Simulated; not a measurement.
# GeHO (quartet): PBE, revPBE, r2SCAN, PBE0, B3LYP over a scan of the distance Ge1–O2, cc-pVTZ, part 2 of 3

Gaussian basis; cc-pVTZ, all electrons in the functionals. The steps go on from the part before.

**15. r2SCAN, 1.855 Å**

The input, in.yaml:

```yaml
crystal:
  periodic: [false, false, false]
  atoms:
    - {symbol: Ge, position_ang: [0.000000, -0.037540, 0.321995]}
    - {symbol: O, position_ang: [0.000000, 0.086176, -1.528961]}
    - {symbol: H, position_ang: [0.000000, 1.337542, 1.064259]}
basis:
  gaussian: {orbitals: cc-pVTZ}
magnetization: {spin_polarized: true, initial_magnetization: 3}
hamiltonian: {xc: {name: r2SCAN}}
```

The run is started by

```
> dft run in.yaml --threads 1 --pin off --events-out ev --progress --plain --max-ram 5632MiB --backend cpu
```

Standard output, shortened:

```text
Functional definition: r2SCAN
  name "r2SCAN"
  cite "Furness, Kaplan, Ning, Perdew & Sun, J. Phys. Chem. Lett. 11, 8208 (2020) doi:10.1021/acs.jpclett.0c02405"
  cite "Furness, Kaplan, Ning, Perdew & Sun, J. Phys. Chem. Lett. 11, 9248 (2020) doi:10.1021/acs.jpclett.0c03077"
  parent r2scan
[...]
584 factors; their error is unknown
[...]
mean field -58577.54545254 eV, -2152.6850900945 hartree, gradient 3.3e-6 eV, S^2 3.760091; 2 other end points of the search recorded, 0 dependent functions left out
reference -58577.54546431 eV, -2152.6850905269 hartree; 22, 19 occupied and 65, 68 virtual orbitals, 584 factors
Total energy: -58577.54546431 eV, -2152.6850905269 hartree
```

It took 14 s on 1 thread of AMD EPYC 7R13, shared host.

From the report: ⟨S²⟩ of the determinant 3.760 (pure quartet: 3.75).

**16. r2SCAN, 2.014 Å**

The input, in.yaml:

```yaml
crystal:
  periodic: [false, false, false]
  atoms:
    - {symbol: Ge, position_ang: [0.000000, -0.039432, 0.350294]}
    - {symbol: O, position_ang: [0.000000, 0.094882, -1.659223]}
    - {symbol: H, position_ang: [0.000000, 1.335650, 1.092558]}
basis:
  gaussian: {orbitals: cc-pVTZ}
magnetization: {spin_polarized: true, initial_magnetization: 3}
hamiltonian: {xc: {name: r2SCAN}}
output: {forces: true}
```

Same command.

Standard output:

```text
Functional definition: r2SCAN
  name "r2SCAN"
  cite "Furness, Kaplan, Ning, Perdew & Sun, J. Phys. Chem. Lett. 11, 8208 (2020) doi:10.1021/acs.jpclett.0c02405"
  cite "Furness, Kaplan, Ning, Perdew & Sun, J. Phys. Chem. Lett. 11, 9248 (2020) doi:10.1021/acs.jpclett.0c03077"
  parent r2scan
  parameter k0 = 0.174
  parameter k1 = 0.065
  parameter a1 = 4.9479
  exchange = r2scan_x(k0 = k0, k1 = k1, a1 = a1)
  correlation = r2scan_c
584 factors; their error is unknown
mean field evaluation 1: about -58575.3780 eV, gradient 2.3e1 eV
mean field evaluation 2: about -58554.2685 eV, gradient 6.5e1 eV
mean field evaluation 4: about -58577.1857 eV, gradient 4.0e0 eV
mean field evaluation 8: about -58577.2739 eV, gradient 1.4e-1 eV
mean field evaluation 16: about -58577.2656 eV, gradient 1.2e-3 eV
mean field evaluation 32: about -58577.3797 eV, gradient 4.9e-3 eV
mean field -58577.37972377 eV, -2152.6789996745 hartree, gradient 9.7e-8 eV, S^2 3.762704; 2 other end points of the search recorded, 0 dependent functions left out
the calculation of the forces begins
reference -58577.37973544 eV, -2152.6790001033 hartree; 22, 19 occupied and 65, 68 virtual orbitals, 584 factors
Total energy: -58577.37973544 eV, -2152.6790001033 hartree
Atom 0 at     0.000000    -0.039432     0.350294 Å, force     0.000000     0.092454    -1.810044 eV/Å
Atom 1 at     0.000000     0.094882    -1.659223 Å, force    -0.000000    -0.093581     1.853745 eV/Å
Atom 2 at     0.000000     1.335650     1.092558 Å, force     0.000000     0.001127    -0.043702 eV/Å
Dipole moment:     0.000000     0.015264     0.366966 e Å
```

It took 17 s on 1 thread of AMD EPYC 7R13, shared host.

From the report: ⟨S²⟩ of the determinant 3.763 (pure quartet: 3.75).

From 1.855 Å: +16.0 kJ/mol.

**17. r2SCAN, 2.511 Å**

The input, in.yaml:

```yaml
crystal:
  periodic: [false, false, false]
  atoms:
    - {symbol: Ge, position_ang: [0.000000, -0.045347, 0.438796]}
    - {symbol: O, position_ang: [0.000000, 0.122112, -2.066614]}
    - {symbol: H, position_ang: [0.000000, 1.329735, 1.181060]}
basis:
  gaussian: {orbitals: cc-pVTZ}
magnetization: {spin_polarized: true, initial_magnetization: 3}
hamiltonian: {xc: {name: r2SCAN}}
```

The command is unchanged.

Standard output, shortened:

```text
Functional definition: r2SCAN
  name "r2SCAN"
  cite "Furness, Kaplan, Ning, Perdew & Sun, J. Phys. Chem. Lett. 11, 8208 (2020) doi:10.1021/acs.jpclett.0c02405"
  cite "Furness, Kaplan, Ning, Perdew & Sun, J. Phys. Chem. Lett. 11, 9248 (2020) doi:10.1021/acs.jpclett.0c03077"
  parent r2scan
[...]
584 factors; their error is unknown
[...]
mean field -58576.24975329 eV, -2152.6374740253 hartree, gradient 9.1e-6 eV, S^2 3.786987; 9 other end points of the search recorded, 0 dependent functions left out
reference -58576.24976470 eV, -2152.6374744447 hartree; 22, 19 occupied and 65, 68 virtual orbitals, 584 factors
Total energy: -58576.24976470 eV, -2152.6374744447 hartree
```

Wall time 16 s (1 thread of AMD EPYC 7R13, shared host).

From the report: ⟨S²⟩ of the determinant 3.787 (pure quartet: 3.75).

From 1.855 Å: +125.0 kJ/mol.

**18. r2SCAN, 3.397 Å**

The input, in.yaml:

```yaml
crystal:
  periodic: [false, false, false]
  atoms:
    - {symbol: Ge, position_ang: [0.000000, -0.055892, 0.596569]}
    - {symbol: O, position_ang: [0.000000, 0.170654, -2.792869]}
    - {symbol: H, position_ang: [0.000000, 1.319190, 1.338833]}
basis:
  gaussian: {orbitals: cc-pVTZ}
magnetization: {spin_polarized: true, initial_magnetization: 3}
hamiltonian: {xc: {name: r2SCAN}}
```

Same command.

Standard output, shortened:

```text
Functional definition: r2SCAN
  name "r2SCAN"
  cite "Furness, Kaplan, Ning, Perdew & Sun, J. Phys. Chem. Lett. 11, 8208 (2020) doi:10.1021/acs.jpclett.0c02405"
  cite "Furness, Kaplan, Ning, Perdew & Sun, J. Phys. Chem. Lett. 11, 9248 (2020) doi:10.1021/acs.jpclett.0c03077"
  parent r2scan
[...]
584 factors; their error is unknown
[...]
mean field -58575.48868505 eV, -2152.6095052833 hartree, gradient 9.8e-6 eV, S^2 3.763892; 11 other end points of the search recorded, 0 dependent functions left out
reference -58575.48869616 eV, -2152.6095056917 hartree; 22, 19 occupied and 65, 68 virtual orbitals, 584 factors
Total energy: -58575.48869616 eV, -2152.6095056917 hartree
```

Wall time 47 s (1 thread of AMD EPYC 7R13, shared host).

From the report: ⟨S²⟩ of the determinant 3.764 (pure quartet: 3.75).

From 1.855 Å: +198.4 kJ/mol.

**19. r2SCAN, 5.004 Å**

The input, in.yaml:

```yaml
crystal:
  periodic: [false, false, false]
  atoms:
    - {symbol: Ge, position_ang: [0.000000, -0.569600, 1.416865]}
    - {symbol: O, position_ang: [0.000000, -0.235882, -3.575995]}
    - {symbol: H, position_ang: [0.000000, 0.805482, 2.159129]}
basis:
  gaussian: {orbitals: cc-pVTZ}
magnetization: {spin_polarized: true, initial_magnetization: 3}
hamiltonian: {xc: {name: r2SCAN}}
```

Launched as before.

Standard output, shortened:

```text
Functional definition: r2SCAN
  name "r2SCAN"
  cite "Furness, Kaplan, Ning, Perdew & Sun, J. Phys. Chem. Lett. 11, 8208 (2020) doi:10.1021/acs.jpclett.0c02405"
  cite "Furness, Kaplan, Ning, Perdew & Sun, J. Phys. Chem. Lett. 11, 9248 (2020) doi:10.1021/acs.jpclett.0c03077"
  parent r2scan
[...]
584 factors; their error is unknown
[...]
mean field -58575.37433130 eV, -2152.6053028605 hartree, gradient 1.9e-6 eV, S^2 3.760443; 12 other end points of the search recorded, 0 dependent functions left out
reference -58575.37434325 eV, -2152.6053032998 hartree; 22, 19 occupied and 65, 68 virtual orbitals, 584 factors
Total energy: -58575.37434325 eV, -2152.6053032998 hartree
```

Run time: 1.8 min. Hardware: 1 thread of AMD EPYC 7R13, shared host.

From the report: ⟨S²⟩ of the determinant 3.760 (pure quartet: 3.75).

From 1.855 Å: +209.5 kJ/mol.

**20. PBE0, 1.628 Å**

The input, in.yaml:

```yaml
crystal:
  periodic: [false, false, false]
  atoms:
    - {symbol: Ge, position_ang: [0.000000, -0.034837, 0.281557]}
    - {symbol: O, position_ang: [0.000000, 0.073734, -1.342818]}
    - {symbol: H, position_ang: [0.000000, 1.340245, 1.023821]}
basis:
  gaussian: {orbitals: cc-pVTZ}
magnetization: {spin_polarized: true, initial_magnetization: 3}
hamiltonian: {xc: {name: PBE0}}
output: {forces: true, orbitals: {seedname: orbitals}}
```

The command is unchanged.

Standard output, shortened:

```text
Functional definition: PBE0
  name "PBE0"
  cite "Adamo & Barone, J. Chem. Phys. 110, 6158 (1999) doi:10.1063/1.478522"
  cite "Perdew, Burke & Ernzerhof, Phys. Rev. Lett. 77, 3865 (1996) doi:10.1103/PhysRevLett.77.3865"
  parent pbe
[...]
641 factors; their error is unknown
[...]
mean field -58568.64789034 eV, -2152.3581107145 hartree, gradient 5.9e-6 eV, S^2 3.755721; 3 other end points of the search recorded, 0 dependent functions left out
[...]
reference -58568.64791582 eV, -2152.3581116509 hartree; 22, 19 occupied and 65, 68 virtual orbitals, 641 factors
Total energy: -58568.64791582 eV, -2152.3581116509 hartree
Atom 0 at     0.000000    -0.034837     0.281557 Å, force    -0.000000    -0.596006     7.338051 eV/Å
Atom 1 at     0.000000     0.073734    -1.342818 Å, force     0.000000     0.636379    -7.127245 eV/Å
Atom 2 at     0.000000     1.340245     1.023821 Å, force     0.000000    -0.040373    -0.210805 eV/Å
Dipole moment:     0.000000    -0.036648     0.162262 e Å
```

It took 6 s on 1 thread of AMD EPYC 7R13, shared host; peak memory 0.29 GiB.

From the report: ⟨S²⟩ of the determinant 3.756 (pure quartet: 3.75).

**21. PBE0, 1.855 Å**

The input, in.yaml:

```yaml
crystal:
  periodic: [false, false, false]
  atoms:
    - {symbol: Ge, position_ang: [0.000000, -0.037540, 0.321995]}
    - {symbol: O, position_ang: [0.000000, 0.086176, -1.528961]}
    - {symbol: H, position_ang: [0.000000, 1.337542, 1.064259]}
basis:
  gaussian: {orbitals: cc-pVTZ}
magnetization: {spin_polarized: true, initial_magnetization: 3}
hamiltonian: {xc: {name: PBE0}}
output: {orbitals: {seedname: orbitals}}
```

The command is unchanged.

Standard output, shortened:

```text
Functional definition: PBE0
  name "PBE0"
  cite "Adamo & Barone, J. Chem. Phys. 110, 6158 (1999) doi:10.1063/1.478522"
  cite "Perdew, Burke & Ernzerhof, Phys. Rev. Lett. 77, 3865 (1996) doi:10.1103/PhysRevLett.77.3865"
  parent pbe
[...]
641 factors; their error is unknown
[...]
mean field -58569.36475909 eV, -2152.3844551552 hartree, gradient 6.3e-6 eV, S^2 3.757664; 2 other end points of the search recorded, 0 dependent functions left out
reference -58569.36478381 eV, -2152.3844560639 hartree; 22, 19 occupied and 65, 68 virtual orbitals, 641 factors
Total energy: -58569.36478381 eV, -2152.3844560639 hartree
```

Wall time 7.5 s (1 thread of AMD EPYC 7R13, shared host); peak memory 0.27 GiB.

From the report: ⟨S²⟩ of the determinant 3.758 (pure quartet: 3.75).

**22. PBE0, 2.014 Å**

The input, in.yaml:

```yaml
crystal:
  periodic: [false, false, false]
  atoms:
    - {symbol: Ge, position_ang: [0.000000, -0.039432, 0.350294]}
    - {symbol: O, position_ang: [0.000000, 0.094882, -1.659223]}
    - {symbol: H, position_ang: [0.000000, 1.335650, 1.092558]}
basis:
  gaussian: {orbitals: cc-pVTZ}
magnetization: {spin_polarized: true, initial_magnetization: 3}
hamiltonian: {xc: {name: PBE0}}
output: {forces: true, orbitals: {seedname: orbitals}}
```

The command is unchanged.

Standard output, shortened:

```text
Functional definition: PBE0
  name "PBE0"
  cite "Adamo & Barone, J. Chem. Phys. 110, 6158 (1999) doi:10.1063/1.478522"
  cite "Perdew, Burke & Ernzerhof, Phys. Rev. Lett. 77, 3865 (1996) doi:10.1103/PhysRevLett.77.3865"
  parent pbe
[...]
641 factors; their error is unknown
[...]
mean field -58569.18193057 eV, -2152.3777363311 hartree, gradient 1.5e-7 eV, S^2 3.761102; 2 other end points of the search recorded, 0 dependent functions left out
[...]
reference -58569.18195502 eV, -2152.3777372296 hartree; 22, 19 occupied and 65, 68 virtual orbitals, 641 factors
Total energy: -58569.18195502 eV, -2152.3777372296 hartree
Atom 0 at     0.000000    -0.039432     0.350294 Å, force     0.000000     0.083834    -1.944543 eV/Å
Atom 1 at     0.000000     0.094882    -1.659223 Å, force     0.000000    -0.113830     1.952741 eV/Å
Atom 2 at     0.000000     1.335650     1.092558 Å, force    -0.000000     0.029996    -0.008197 eV/Å
Dipole moment:     0.000000     0.009876     0.396878 e Å
```

Run time: 9.5 s. Hardware: 1 thread of AMD EPYC 7R13, shared host; peak memory 0.27 GiB.

From the report: ⟨S²⟩ of the determinant 3.761 (pure quartet: 3.75).

From 1.855 Å: +17.6 kJ/mol.

**23. PBE0, 2.511 Å**

The input, in.yaml:

```yaml
crystal:
  periodic: [false, false, false]
  atoms:
    - {symbol: Ge, position_ang: [0.000000, -0.045347, 0.438796]}
    - {symbol: O, position_ang: [0.000000, 0.122112, -2.066614]}
    - {symbol: H, position_ang: [0.000000, 1.329735, 1.181060]}
basis:
  gaussian: {orbitals: cc-pVTZ}
magnetization: {spin_polarized: true, initial_magnetization: 3}
hamiltonian: {xc: {name: PBE0}}
output: {orbitals: {seedname: orbitals}}
```

Same command.

Standard output, shortened:

```text
Functional definition: PBE0
  name "PBE0"
  cite "Adamo & Barone, J. Chem. Phys. 110, 6158 (1999) doi:10.1063/1.478522"
  cite "Perdew, Burke & Ernzerhof, Phys. Rev. Lett. 77, 3865 (1996) doi:10.1103/PhysRevLett.77.3865"
  parent pbe
[...]
641 factors; their error is unknown
[...]
mean field -58568.09468224 eV, -2152.3377806919 hartree, gradient 8.3e-6 eV, S^2 3.793968; 5 other end points of the search recorded, 0 dependent functions left out
reference -58568.09470572 eV, -2152.3377815549 hartree; 22, 19 occupied and 65, 68 virtual orbitals, 641 factors
Total energy: -58568.09470572 eV, -2152.3377815549 hartree
```

It took 5.5 s on 1 thread of AMD EPYC 7R13, shared host; peak memory 0.28 GiB.

From the report: ⟨S²⟩ of the determinant 3.794 (pure quartet: 3.75).

From 1.855 Å: +122.5 kJ/mol.

The fields below are evaluated on a grid from the run's orbitals.

Frontier orbitals at PBE0/cc-pVTZ (alpha spin), with the share of their density that lies nearest to each atom:

```csv
orbital,energy (eV),lies on
HOMO-1,-8.43,Ge1 55 %; H3 38 %; O2 7 %
HOMO,-5.74,Ge1 83 %; H3 14 %
LUMO,-2.70,Ge1 68 %; H3 17 %; O2 14 %
```

ELF in a plane through or near 3 of the atoms.

Values, 10 rows by 14 columns:
```
0.00 0.00 0.00 0.00 0.00 0.00 0.02 0.03 0.01 0.00 0.00 0.00 0.00 0.00
0.00 0.00 0.00 0.00 0.00 0.09 0.41 0.51 0.30 0.07 0.00 0.00 0.00 0.00
0.00 0.00 0.00 0.01 0.01 0.27 0.76 0.74 0.54 0.18 0.01 0.00 0.00 0.00
0.00 0.00 0.12 0.39 0.25 0.26 0.49 0.28 0.22 0.20 0.03 0.00 0.00 0.00
0.00 0.06 0.55 0.91 0.85 0.41 0.20 0.70 0.41 0.54 0.67 0.13 0.00 0.00
0.00 0.08 0.55 0.89 0.32 0.78 0.19 0.13 0.51 0.99 0.99 0.64 0.02 0.00
0.00 0.02 0.20 0.68 0.87 0.81 0.09 0.11 0.94 1.00 0.99 0.66 0.02 0.00
0.00 0.00 0.03 0.26 0.54 0.49 0.03 0.02 0.77 0.97 0.92 0.21 0.00 0.00
0.00 0.00 0.00 0.01 0.03 0.02 0.00 0.00 0.04 0.16 0.06 0.00 0.00 0.00
0.00 0.00 0.00 0.00 0.00 0.00 0.00 0.00 0.00 0.00 0.00 0.00 0.00 0.00
```
The map spans 9.1 Å across and 6.5 Å up, centred on the molecule. Atoms in the plane (x, y in Å): Ge1 (0.4, 0.7), O2 (-1.9, -0.2), H3 (1.5, -0.4).

On the surface of density 0.002 e/bohr³ the electrostatic potential runs from -1.00 V near O2 to 2.40 V near Ge1.

The spin density lies nearest to O2 55 %; Ge1 37 %; H3 8 %.

**24. PBE0, 3.397 Å**

The input, in.yaml:

```yaml
crystal:
  periodic: [false, false, false]
  atoms:
    - {symbol: Ge, position_ang: [0.000000, -0.055892, 0.596569]}
    - {symbol: O, position_ang: [0.000000, 0.170654, -2.792869]}
    - {symbol: H, position_ang: [0.000000, 1.319190, 1.338833]}
basis:
  gaussian: {orbitals: cc-pVTZ}
magnetization: {spin_polarized: true, initial_magnetization: 3}
hamiltonian: {xc: {name: PBE0}}
output: {orbitals: {seedname: orbitals}}
```

The command is unchanged.

Standard output, shortened:

```text
Functional definition: PBE0
  name "PBE0"
  cite "Adamo & Barone, J. Chem. Phys. 110, 6158 (1999) doi:10.1063/1.478522"
  cite "Perdew, Burke & Ernzerhof, Phys. Rev. Lett. 77, 3865 (1996) doi:10.1103/PhysRevLett.77.3865"
  parent pbe
[...]
641 factors; their error is unknown
[...]
mean field -58567.56336093 eV, -2152.3182549938 hartree, gradient 8.5e-6 eV, S^2 3.758414; 4 other end points of the search recorded, 0 dependent functions left out
reference -58567.56338443 eV, -2152.3182558574 hartree; 22, 19 occupied and 65, 68 virtual orbitals, 641 factors
Total energy: -58567.56338443 eV, -2152.3182558574 hartree
```

Wall time 7 s (1 thread of AMD EPYC 7R13, shared host); peak memory 0.28 GiB.

From the report: ⟨S²⟩ of the determinant 3.758 (pure quartet: 3.75).

From 1.855 Å: +173.8 kJ/mol.

(Part 2 of 3 ends here.)
